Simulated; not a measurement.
MnCo: the effect of functional

Crystal: MnCo.

```xyz
2
Lattice="2.9096 0.0000 0.0000 0.0000 2.9096 0.0000 0.0000 0.0000 2.9096" Properties=species:S:1:pos:R:3 pbc="T T T"
Co    1.4548    1.4548    1.4548
Mn    0.0000    0.0000    0.0000
```

The cell comes from a database or a generator and needn't be the stable form of this composition.

The cell isn't the ideal one: volume scaled by 1.06.

Alike in all runs:

| Property | Result |
| --- | --- |
| Program | unnamed code |
| Task | single point |
| Potentials or basis | all-electron LAPW, scalar-relativistic |
| Basis error allowed | 0.001 eV/atom |
| k mesh | 9 × 9 × 9 |
| Occupations | fermi-dirac, width 0.05 eV |
| Spin | collinear spin, ferromagnetic start |
| Starting moments | [2.0, 4.0] μB |

```csv
functional,cutoff,pressure (GPa),moment (μB)
LDA,297 eV (chosen from the basis error),-25.4,4.06
PBEsol,296 eV (chosen from the basis error),?,?
r2SCAN,297 eV (chosen from the basis error),-11.7,4.08
```

Task: What does the run with functional PBEsol give?

Result: Pressure -18.4 GPa; moment 4.06 μB.

Wall time of the runs with 2 atoms in the input: LDA single point, 21 s; PBEsol single point, 24 s; r2SCAN single point, 59 s. They ran on 2 threads of Intel Xeon Platinum 8259CL (Skylake/Cascade Lake). Each time covers all that its run computed. The hosts were shared with other jobs. The program was a development build.
